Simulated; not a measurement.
# Ni3Ge: tests of the settings

The task, for Ni3Ge: relax the cell with several choices of dispersion correction.

Method: DFT PBEsol, scalar-relativistic, plane waves, PAW for the base; runs at other levels say so in their headings and inputs.

1 further run of the same task is left out (set aside as unsound or not needed).

## 1. The starting structure

It takes space group Pm-3m (No. 221, cubic). The conventional cell has a = 3.530 Å, b = 3.530 Å, c = 3.530 Å, α = 90.00°, β = 90.00°, γ = 90.00°. Ni (site symmetry 4/mmm) has 8 Ni at 2.50 Å and 4 Ge at 2.50 Å as nearest neighbours. Ge (site symmetry m-3m) has 12 Ni at 2.50 Å as nearest neighbours.

Structure file:

```cif
data_structure
_symmetry_space_group_name_H-M 'P 1'
_symmetry_Int_Tables_number 1
_cell_length_a 3.5303
_cell_length_b 3.5303
_cell_length_c 3.5303
_cell_angle_alpha 90.000
_cell_angle_beta 90.000
_cell_angle_gamma 90.000
_cell_volume 44.00
loop_
_atom_site_label
_atom_site_type_symbol
_atom_site_fract_x
_atom_site_fract_y
_atom_site_fract_z
_atom_site_occupancy
Ni1 Ni 0.50000 0.00000 0.50000 1
Ni2 Ni 0.00000 0.50000 0.50000 1
Ni3 Ni 0.50000 0.50000 0.00000 1
Ge1 Ge 0.00000 0.00000 0.00000 1
```

Source of the structure: the Materials Project (structure only). It is taken as it stands there.

## 2. The base input

The input, input.yaml:

```yaml
crystal:
  lattice:
    - [3.5303341067, 0.0, 0.0]
    - [0.0, 3.5303341067, 0.0]
    - [0.0, 0.0, 3.5303341067]
  atoms:
    - { symbol: Ni, position: [0.5, 0.0, 0.5] }
    - { symbol: Ni, position: [0.0, 0.5, 0.5] }
    - { symbol: Ni, position: [0.5, 0.5, 0.0] }
    - { symbol: Ge, position: [0.0, 0.0, 0.0] }
basis:
  ecutwfc: 420
kpoints:
  mp_grid: { grid: [12, 12, 12] }
hamiltonian:
  xc: pbesol
scf:
  occupations: { method: gaussian, width: 0.1 }
output:
  forces: true
  stress: true
  eigenvalues: true
  populations: true
```


## 3. Relaxation, dispersion correction: D3(BJ)

input.yaml: that of step 2 with these lines changed.

```diff
@@ -16,2 +16,3 @@
   xc: pbesol
+  dispersion: d3bj
 scf:
@@ -22,2 +23,6 @@
   eigenvalues: true
-  populations: true
+relax:
+  adjacent_minimum: "off"
+  f_tol: 0.01
+  max_steps: 60
+  cell: { stress_tol: 0.05 }
```

Run with:

```bash
> dft run input.yaml --threads 1 --pin off --max-ram 2560MiB --backend cpu --events-out ev --progress --plain --runs-dir out
```

Standard output:

```text
Warning: RAYON_NUM_THREADS=1 ignored (pool sized by the plan → 1); use --threads N
Engine: dft, x86_64-unknown-linux-gnu
Pseudopotentials: kind: paw
Pseudopotential: Ni, paw, valence charge 18, recommended cutoff 420 eV (normal), Ni.paw
Pseudopotential: Ge, paw, valence charge 14, recommended cutoff 420 eV (normal), Ge.paw
Functional definition: PBEsol
  exchange = pbesol_x
  correlation = pbesol_c
Crystal: 4 atoms, lattice volume = 43.999 Å³
Basis set: ecut = 420 eV, 847 PW (Γ), exchange–correlation on 48×48×48 points (8 copies of the dense FFT grid, shifted against one another)
Bands: 41, of which v1, the nominal top of the filled ones, is band 34 counted from 1 (33 counted from 0)
Symmetry: 48 space group operations
Space group: Pm-3m (ITA 221), of the structure as read, at distance tolerance 3.5e-5 Å
k-points: 84 of 1728
Non-local potential: Ni, projectors of the file, l = 0: 3, l = 1: 2, l = 2: 3, l = 3: 1
Non-local potential: Ge, projectors of the file, l = 0: 2, l = 1: 2, l = 2: 3, l = 3: 1
PAW form: soft (Blöchl's): semilocal exchange-correlation on the pseudo side does not see the compensation charge
PAW frozen core: Ni, regenerated for the run's functional, and the local potential with it (the file was generated under x = pbe(κ = 0.804, μ = 0.2195149727645171), c = pbe(β = 0.06672455060314922))
PAW frozen core: Ge, regenerated for the run's functional, and the local potential with it (the file was generated under x = pbe(κ = 0.804, μ = 0.2195149727645171), c = pbe(β = 0.06672455060314922))
PAW one-centre angular grid: Ni, 590 points (default); XC on 64 Gauss nodes
PAW one-centre angular grid: Ge, 590 points (default); XC on 64 Gauss nodes
Initial density: superposition of atomic densities (neutral atoms: chi_scale 0, normalization atom), corrected by the library's trained network
Initial wavefunctions: pseudopotential atomic-orbital guess
Functional: x = pbesol(κ = 0.804, μ = 0.12345679012345678), c = pbesol(β = 0.046)
SCF iter   1: F=—  HF=-21671.604423 eV  |F-HF|=—  |Δ(HF+E_count)|=         —  Δρ=2.01e-2  dr2=9.21e-2  ethr=1.77e-3  ⟨swp⟩=5.6  Hψ=11047  notcnv=0  defer=31
preconditioner: auto → Kerker (q_TF=auto, 2.934 Å⁻¹)  [metal: Δε(μ)=0.028 eV  Ē_g=13.221 eV  σ=0.100 eV  W_gap=0.15  n_scr=18 (ndim 8)  ℏωp=37.1 eV  f_vac=0.000  D(μ)=2.13/eV (n_scr^D=18)]
SCF iter   2: F=—  HF=-21671.587486 eV  |F-HF|=—  |Δ(HF+E_count)|=   1.69e-2  Δρ=4.83e-3  dr2=5.75e-3  ethr=1.36e-4  ⟨swp⟩=2.4  Hψ=6379  notcnv=0  defer=141
SCF iter   3: F=—  HF=-21671.586313 eV  |F-HF|=—  |Δ(HF+E_count)|=   1.17e-3  Δρ=1.45e-3  dr2=6.87e-4  ethr=8.45e-6  ⟨swp⟩=1.6  Hψ=3744  notcnv=0  defer=141
SCF iter   4: F=—  HF=-21671.586074 eV  |F-HF|=—  |Δ(HF+E_count)|=   2.39e-4  Δρ=3.43e-4  dr2=6.85e-5  ethr=1.01e-6  ⟨swp⟩=2.0  Hψ=4653  notcnv=0  defer=141
SCF iter   5: F=—  HF=-21671.586068 eV  |F-HF|=—  |Δ(HF+E_count)|=   5.76e-6  Δρ=2.63e-4  dr2=4.12e-5  ethr=1.01e-7  ⟨swp⟩=2.2  Hψ=4628  notcnv=0  defer=141
SCF iter   6: F=—  HF=-21671.586055 eV  |F-HF|=—  |Δ(HF+E_count)|=   1.30e-5  Δρ=5.57e-5  dr2=2.07e-6  ethr=6.07e-8  ⟨swp⟩=2.0  Hψ=4433  notcnv=0  defer=141
SCF iter   7: F=-21671.586055 eV  HF=-21671.586055 eV  |F-HF|=1.13e-7  |Δ(HF+E_count)|=   1.93e-7  Δρ=1.39e-5  dr2=9.69e-8  ethr=1.47e-10  ⟨swp⟩=7.7  Hψ=16810  notcnv=0
SCF 1 converged in 7 iterations: F = -21671.586055 eV  dr2 = 9.69e-8
relax step   1: F+E_penalty+E_count = -21671.58605493 eV  Δ(F+E_penalty+E_count) = +0.000e0 eV  max|allowed force component| = 2.480e-28 eV/Å  Δτ_max = 0.0000 Å  P = -7.540 GPa  Ω = 43.999 Å³  (7 SCF iters, dr2 threshold 1.00e-7 eV, accepted)
Crystal: 4 atoms, lattice volume = 43.128 Å³
Initial density: handed on by an earlier stage of this run
Initial wavefunctions: those handed on with the density
iter 1 solved again at ethr=2.15e-6 eV; its pass at ethr=3.10e-3 eV (dr2=1.46e-3 eV) is discarded
SCF iter   1: F=—  HF=-21671.616545 eV  |F-HF|=—  |Δ(HF+E_count)|=         —  Δρ=2.13e-3  dr2=1.29e-3  ethr=2.15e-6  ⟨swp⟩=1.9  Hψ=15047  notcnv=0
preconditioner: auto → Kerker (q_TF=auto, 2.943 Å⁻¹)  [metal: Δε(μ)=0.031 eV  Ē_g=13.401 eV  σ=0.100 eV  W_gap=0.17  n_scr=18 (ndim 8)  ℏωp=37.5 eV  f_vac=0.000  D(μ)=2.04/eV (n_scr^D=18)]
SCF iter   2: F=—  HF=-21671.616319 eV  |F-HF|=—  |Δ(HF+E_count)|=   2.26e-4  Δρ=8.38e-4  dr2=3.37e-4  ethr=1.90e-6  ⟨swp⟩=1.4  Hψ=3907  notcnv=0
SCF iter   3: F=—  HF=-21671.616225 eV  |F-HF|=—  |Δ(HF+E_count)|=   9.40e-5  Δρ=2.93e-4  dr2=7.20e-5  ethr=4.96e-7  ⟨swp⟩=2.1  Hψ=4181  notcnv=0
SCF iter   4: F=—  HF=-21671.616205 eV  |F-HF|=—  |Δ(HF+E_count)|=   2.07e-5  Δρ=1.91e-4  dr2=1.73e-5  ethr=1.06e-7  ⟨swp⟩=2.0  Hψ=4815  notcnv=0
SCF iter   5: F=—  HF=-21671.616200 eV  |F-HF|=—  |Δ(HF+E_count)|=   4.42e-6  Δρ=4.93e-5  dr2=1.23e-6  ethr=2.54e-8  ⟨swp⟩=2.0  Hψ=4038  notcnv=0
SCF iter   6: F=-21671.616200 eV  HF=-21671.616199 eV  |F-HF|=6.64e-8  |Δ(HF+E_count)|=   6.82e-7  Δρ=1.97e-5  dr2=6.92e-8  ethr=5.88e-10  ⟨swp⟩=5.4  Hψ=14638  notcnv=0
SCF 2 converged in 6 iterations: F = -21671.616200 eV  dr2 = 6.92e-8
relax step   2: F+E_penalty+E_count = -21671.61619950 eV  Δ(F+E_penalty+E_count) = -3.014e-2 eV  max|allowed force component| = 8.401e-29 eV/Å  Δτ_max = 0.0000 Å  P = -3.337 GPa  Ω = 43.128 Å³  energy of the carried Pulay correction = +3.297e-4 eV  (6 SCF iters, dr2 threshold 4.00e-7 eV, accepted)
Crystal: 4 atoms, lattice volume = 42.460 Å³
Basis set: ecut = 420 eV, 799 PW (Γ), exchange–correlation on 48×48×48 points (8 copies of the dense FFT grid, shifted against one another)
iter 1 solved again at ethr=1.32e-6 eV; its pass at ethr=3.10e-3 eV (dr2=8.97e-4 eV) is discarded
SCF iter   1: F=—  HF=-21671.623206 eV  |F-HF|=—  |Δ(HF+E_count)|=         —  Δρ=1.66e-3  dr2=7.72e-4  ethr=1.32e-6  ⟨swp⟩=1.9  Hψ=15065  notcnv=0
preconditioner: auto → Kerker (q_TF=auto, 2.951 Å⁻¹)  [metal: Δε(μ)=0.030 eV  Ē_g=13.525 eV  σ=0.100 eV  W_gap=0.17  n_scr=18 (ndim 8)  ℏωp=37.8 eV  f_vac=0.000  D(μ)=2.02/eV (n_scr^D=18)]
SCF iter   2: F=—  HF=-21671.623075 eV  |F-HF|=—  |Δ(HF+E_count)|=   1.32e-4  Δρ=6.57e-4  dr2=2.01e-4  ethr=1.14e-6  ⟨swp⟩=1.2  Hψ=3769  notcnv=0
SCF iter   3: F=—  HF=-21671.623028 eV  |F-HF|=—  |Δ(HF+E_count)|=   4.65e-5  Δρ=2.27e-4  dr2=4.15e-5  ethr=2.96e-7  ⟨swp⟩=2.2  Hψ=4235  notcnv=0
SCF iter   4: F=—  HF=-21671.623016 eV  |F-HF|=—  |Δ(HF+E_count)|=   1.19e-5  Δρ=1.55e-4  dr2=1.09e-5  ethr=6.11e-8  ⟨swp⟩=2.0  Hψ=4839  notcnv=0
SCF iter   5: F=—  HF=-21671.623014 eV  |F-HF|=—  |Δ(HF+E_count)|=   2.63e-6  Δρ=3.03e-5  dr2=4.85e-7  ethr=1.60e-8  ⟨swp⟩=2.0  Hψ=4085  notcnv=0
SCF iter   6: F=-21671.623013 eV  HF=-21671.623013 eV  |F-HF|=2.77e-8  |Δ(HF+E_count)|=   3.25e-7  Δρ=1.57e-5  dr2=4.30e-8  ethr=5.88e-10  ⟨swp⟩=5.2  Hψ=14200  notcnv=0
SCF 3 converged in 6 iterations: F = -21671.623013 eV  dr2 = 4.30e-8
relax step   3: F+E_penalty+E_count = -21671.62301336 eV  Δ(F+E_penalty+E_count) = -6.814e-3 eV  max|allowed force component| = 1.466e-29 eV/Å  Δτ_max = 0.0000 Å  P = +0.245 GPa  Ω = 42.460 Å³  energy of the carried Pulay correction = +5.868e-4 eV  (6 SCF iters, dr2 threshold 4.00e-7 eV, accepted)
Crystal: 4 atoms, lattice volume = 42.504 Å³
iter 1 solved again at ethr=5.58e-9 eV; its pass at ethr=3.10e-3 eV (dr2=3.80e-6 eV) is discarded
SCF iter   1: F=—  HF=-21671.623021 eV  |F-HF|=—  |Δ(HF+E_count)|=         —  Δρ=9.99e-5  dr2=3.01e-6  ethr=5.58e-9  ⟨swp⟩=2.1  Hψ=14105  notcnv=0
preconditioner: auto → Kerker (q_TF=auto, 2.951 Å⁻¹)  [metal: Δε(μ)=0.029 eV  Ē_g=13.526 eV  σ=0.100 eV  W_gap=0.16  n_scr=18 (ndim 8)  ℏωp=37.8 eV  f_vac=0.000  D(μ)=2.02/eV (n_scr^D=18)]
SCF iter   2: F=—  HF=-21671.623030 eV  |F-HF|=—  |Δ(HF+E_count)|=   9.25e-6  Δρ=3.98e-5  dr2=7.58e-7  ethr=4.42e-9  ⟨swp⟩=2.4  Hψ=5122  notcnv=0
SCF iter   3: F=—  HF=-21671.623030 eV  |F-HF|=—  |Δ(HF+E_count)|=   1.63e-7  Δρ=1.54e-5  dr2=1.89e-7  ethr=1.11e-9  ⟨swp⟩=2.5  Hψ=4744  notcnv=0
iter 4 did not close the SCF: its close was put off for the readings that it lacked (scf_convergence_deferred on its scf_iter line)
SCF iter   4: F=-21671.623030 eV  HF=-21671.623030 eV  |F-HF|=3.60e-8  |Δ(HF+E_count)|=   5.28e-8  Δρ=8.33e-6  dr2=3.03e-8  ethr=2.78e-10  ⟨swp⟩=2.0  Hψ=4760  notcnv=0
iter 5 did not close the SCF: its close was put off for the readings that it lacked (scf_convergence_deferred on its scf_iter line)
SCF iter   5: F=-21671.623030 eV  HF=-21671.623030 eV  |F-HF|=2.67e-9  |Δ(HF+E_count)|=   9.16e-9  Δρ=1.72e-6  dr2=1.73e-9  ethr=4.46e-11  ⟨swp⟩=2.0  Hψ=3964  notcnv=0
SCF iter   6: F=-21671.623030 eV  HF=-21671.623030 eV  |F-HF|=1.82e-11  |Δ(HF+E_count)|=  2.76e-10  Δρ=1.28e-6  dr2=3.07e-10  ethr=2.54e-12  ⟨swp⟩=2.0  Hψ=10097  notcnv=0
SCF 4 converged in 6 iterations: F = -21671.623030 eV  dr2 = 3.07e-10
relax step   4: F+E_penalty+E_count = -21671.62303008 eV  Δ(F+E_penalty+E_count) = -1.672e-5 eV  max|allowed force component| = 6.722e-30 eV/Å  Δτ_max = 0.0000 Å  P = +0.002 GPa  Ω = 42.504 Å³  energy of the carried Pulay correction = +5.699e-4 eV  (6 SCF iters, dr2 threshold 1.50e-7 eV, accepted)
Initial wavefunctions: pseudopotential atomic-orbital guess (no wavefunctions were taken with the density)
iter 1 solved again at ethr=3.24e-8 eV; its pass at ethr=3.10e-3 eV (dr2=2.21e-5 eV) is discarded
SCF iter   1: F=—  HF=-21671.622390 eV  |F-HF|=—  |Δ(HF+E_count)|=         —  Δρ=5.34e-5  dr2=1.59e-7  ethr=3.24e-8  ⟨swp⟩=3.3  Hψ=21339  notcnv=0
preconditioner: auto → Kerker (q_TF=auto, 2.951 Å⁻¹)  [metal: Δε(μ)=0.029 eV  Ē_g=13.525 eV  σ=0.100 eV  W_gap=0.16  n_scr=18 (ndim 8)  ℏωp=37.8 eV  f_vac=0.000  D(μ)=2.02/eV (n_scr^D=18)]
SCF iter   2: F=—  HF=-21671.622397 eV  |F-HF|=—  |Δ(HF+E_count)|=   7.13e-6  Δρ=3.83e-5  dr2=2.95e-7  ethr=2.34e-10  ⟨swp⟩=2.0  Hψ=6321  notcnv=0
SCF iter   3: F=—  HF=-21671.622397 eV  |F-HF|=—  |Δ(HF+E_count)|=   4.00e-8  Δρ=1.38e-5  dr2=3.79e-8  ethr=2.34e-10  ⟨swp⟩=2.0  Hψ=5247  notcnv=0
SCF iter   4: F=—  HF=-21671.622397 eV  |F-HF|=—  |Δ(HF+E_count)|=   9.17e-9  Δρ=3.95e-6  dr2=3.76e-9  ethr=5.57e-11  ⟨swp⟩=2.0  Hψ=5306  notcnv=0
SCF iter   5: F=—  HF=-21671.622397 eV  |F-HF|=—  |Δ(HF+E_count)|=  1.53e-10  Δρ=6.78e-7  dr2=8.93e-11  ethr=5.53e-12  ⟨swp⟩=2.1  Hψ=5094  notcnv=0
SCF iter   6: F=—  HF=-21671.622397 eV  |F-HF|=—  |Δ(HF+E_count)|=  4.55e-10  Δρ=3.45e-7  dr2=6.18e-11  ethr=1.00e-12  ⟨swp⟩=5.1  Hψ=13324  notcnv=0
SCF iter   7: F=-21671.622397 eV  HF=-21671.622397 eV  |F-HF|=3.64e-12  |Δ(HF+E_count)|=  1.09e-11  Δρ=9.87e-8  dr2=6.82e-12  ethr=1.00e-12  ⟨swp⟩=3.0  Hψ=12815  notcnv=0
SCF 5 converged in 7 iterations: F = -21671.622397 eV  dr2 = 6.82e-12
relax step   5: F+E_penalty+E_count = -21671.62239685 eV  Δ(F+E_penalty+E_count) = +6.332e-4 eV  max|allowed force component| = 6.574e-30 eV/Å  Δτ_max = 0.0000 Å  P = +0.019 GPa  Ω = 42.504 Å³  stress off target by 1.86e-2 GPa  SCF on the basis re-selected at this cell (its energy is not comparable with the rows above)  (7 SCF iters)
basis re-selected at this cell: Δ(F+E_penalty+E_count) = +6.332e-4 eV, ΔP = +0.017 GPa vs the last step (what re-selecting the basis moved, of the pressure what is left beyond the Pulay correction that the steps carried, after the strain that the cell walked since its last selection, with what the two solves' SCF thresholds leave and, on support functions, any second-order correction that the steps lacked; it is no measure of the basis error at this ecutwfc). This SCF's stress stands 1.86e-2 GPa from its target on what of the cell is left free (relax.cell.stress_tol is 5.00e-2 GPa) and its largest allowed force component is 6.57e-30 eV/Å (relax.f_tol is 1.00e-2 eV/Å): within both
SCF converged after 7 iterations
Free energy (F): -21671.622397 eV
Harris-Foulkes:  -21671.622397 eV  (|F-HF|=3.64e-12)
Internal energy: -21671.612293 eV  (E = F + TS)
E sigma→0 (E₀):  -21671.617345 eV
Entropy (-TS):   -0.010104 eV (-2.526 meV/atom)
Fermi energy:    19.372393 eV
--- Per-component energies (eV) ---
  E_band       = -789.649500
  E_kinetic    = 972.161799
  E_local      = -11968.269407  (includes V_loc(G=0)·N_el)
  E_nonlocal   = 2336.536807
  E_hartree    = 5082.299167
  E_xc         = -333.095460
  E_vxc        = -399.043807  (∫ρ·V_xc dr)
  E_paw        = -6770.624236  (= ΣΔE_a)
  E_vpaw       = -1895.634871  (= ΣTr[D̂ρ^β])
  E_aug_tail   = 0.001668  (compensation charges beyond the density's cutoff)
  E_ewald      = -10990.275688
  E_disp       = -1.856746  (pairwise vdW)
  E_core_change = 1.509803  (= ΣΔE_core)
  E_smearing   = -0.010104  (= −TS)
  E_closure    = -0.000000  (closes the sum)
  Σ components = -21671.622397   (vs F -21671.622397, Δ=0.00e0)
--- Forces (eV/Å), atoms counted from 1 ---
  atom   1  Ni     0.00000000    -0.00000000    -0.00000000
  atom   2  Ni    -0.00000000     0.00000000    -0.00000000
  atom   3  Ni     0.00000000     0.00000000     0.00000000
  atom   4  Ge    -0.00000000    -0.00000000    -0.00000000
  max |Σ_I F_I| component: 1.03e-29 eV/Å
--- Stress (GPa, compression-positive) ---
        0.018559      -0.000000       0.000000
       -0.000000       0.018559       0.000000
        0.000000       0.000000       0.018559
  P = ⅓ Tr σ = 0.0186 GPa (0.186 kbar)
--- Band table (eV; the first three rows and the last of 84) ---
  k-point 0: bands = ["-83.5122", "-83.4731", "-83.4731", "-44.1431", "-44.1431", "-44.1431", "-44.0816", "-44.0816", "-44.0816", "-43.9107", "-43.9107", "-43.9107", "-5.3123", "-5.3123", "-5.2952", "-5.2952", "-5.2952", "6.4657", "14.2253", "15.3314", "15.3314", "15.7688", "15.7688", "15.7688", "17.8327", "17.8327", "17.8327", "18.2943", "18.2943", "18.2943", "18.7560", "18.7560", "19.0757", "19.4066", "19.4066", "19.4066", "23.6156", "26.4206", "26.4206", "30.0995", "30.0995"]
  k-point 1: bands = ["-83.5116", "-83.4737", "-83.4731", "-44.1417", "-44.1417", "-44.1412", "-44.0820", "-44.0820", "-44.0817", "-43.9128", "-43.9116", "-43.9116", "-5.3119", "-5.3102", "-5.2952", "-5.2952", "-5.2951", "6.5473", "14.2384", "15.1842", "15.3885", "15.7558", "15.7558", "15.7892", "17.5794", "17.5794", "17.8085", "18.0225", "18.4863", "18.4863", "18.7560", "18.7606", "19.0399", "19.4067", "19.5514", "19.5514", "23.8600", "26.4131", "26.7084", "29.8504", "29.9234"]
  k-point 2: bands = ["-83.5099", "-83.4754", "-83.4731", "-44.1377", "-44.1377", "-44.1359", "-44.0834", "-44.0834", "-44.0821", "-43.9190", "-43.9142", "-43.9142", "-5.3109", "-5.3046", "-5.2951", "-5.2951", "-5.2948", "6.7884", "14.1206", "14.8618", "15.5537", "15.7105", "15.7105", "15.8477", "17.2764", "17.2764", "17.6096", "17.7395", "18.5490", "18.5490", "18.6797", "18.7505", "18.9382", "19.4069", "20.0554", "20.0554", "24.2161", "26.3909", "27.5687", "29.2332", "29.2332"]
  k-point 83: bands = ["-83.4860", "-83.4860", "-83.4860", "-44.1686", "-44.1686", "-44.1686", "-44.0903", "-44.0236", "-44.0236", "-44.0236", "-43.8767", "-43.8767", "-5.3101", "-5.3101", "-5.3101", "-5.2668", "-5.2668", "10.1341", "15.0434", "15.0434", "15.0434", "15.3351", "15.3351", "15.3351", "17.0625", "17.0625", "17.0625", "17.9563", "17.9563", "17.9563", "18.1424", "18.1424", "18.6822", "19.1623", "19.1623", "19.1623", "20.1965", "23.7273", "23.7273", "23.7273", "37.1366"]
--- Relaxed structure (4 steps of the walk, 4 accepted, 1 SCFs on fresh bases) ---
  F+E_penalty+E_count = -21671.62239685 eV   max|allowed force component| = 6.574e-30 eV/Å   (the final SCF, on the basis selected at the relaxed cell)
  cell:  # Å, volume = 42.5037 Å³
    - [3.4898662644624214, -9.870390964984582e-34, -1.564818079814629e-34]
    - [-7.30248437246827e-34, 3.4898662644624214, 0.0]
    - [1.0030885127016854e-34, 0.0, 3.4898662644624214]
  atoms:
    - { symbol: Ni, position: [0.5, -2.50038059995424e-35, 0.5] }
    - { symbol: Ni, position: [2.4549191345041353e-34, 0.5, 0.5] }
    - { symbol: Ni, position: [0.5, 0.5, 1.818458618154385e-35] }
    - { symbol: Ge, position: [-1.5456898254229148e-34, 2.045765945423347e-35, 1.8184586181494228e-35] }
```

Run time: 70 s. Hardware: 1 thread of Intel Xeon at 2.50GHz (Skylake/Cascade Lake), shared host; peak memory 0.45 GiB.

Step by step:

| step | E - E(step 1) (eV/cell) | largest force component (eV/Å) | pressure (GPa) | volume (Å³) |
| --- | --- | --- | --- | --- |
| 1 | 0.0000 | 0.0000 | -7.54 | 44.00 |
| 2 | -0.0301 | 0.0000 | -3.34 | 43.13 |
| 3 | -0.0370 | 0.0000 | 0.24 | 42.46 |
| 4 | -0.0370 | 0.0000 | 0.00 | 42.50 |
| 5 | -0.0363 | 0.0000 | 0.02 | 42.50 |

Step 1 is the start. Step 5 repeats the geometry before it on a plane-wave basis chosen anew for that cell, so its energy need not be comparable with the rows above.

|  | before | after | change |
| --- | --- | --- | --- |
| a (Å) | 3.530 | 3.490 | -1.1 % |
| b (Å) | 3.530 | 3.490 | -1.1 % |
| c (Å) | 3.530 | 3.490 | -1.1 % |
| volume (Å³/atom) | 11.00 | 10.63 | -3.4 % |
| shortest distance (Å) | 2.496 | 2.468 | -1.1 % |
| space group (0.01 Å) | Pm-3m | Pm-3m | same |

Forces and stress were held to the start's 48 operations: a distortion of lower symmetry was not tested.

Read-out: -5417.9043 eV/atom at zero smearing, volume 10.63 Å³/atom and no gap on the mesh.

[end of part 1 of 4]
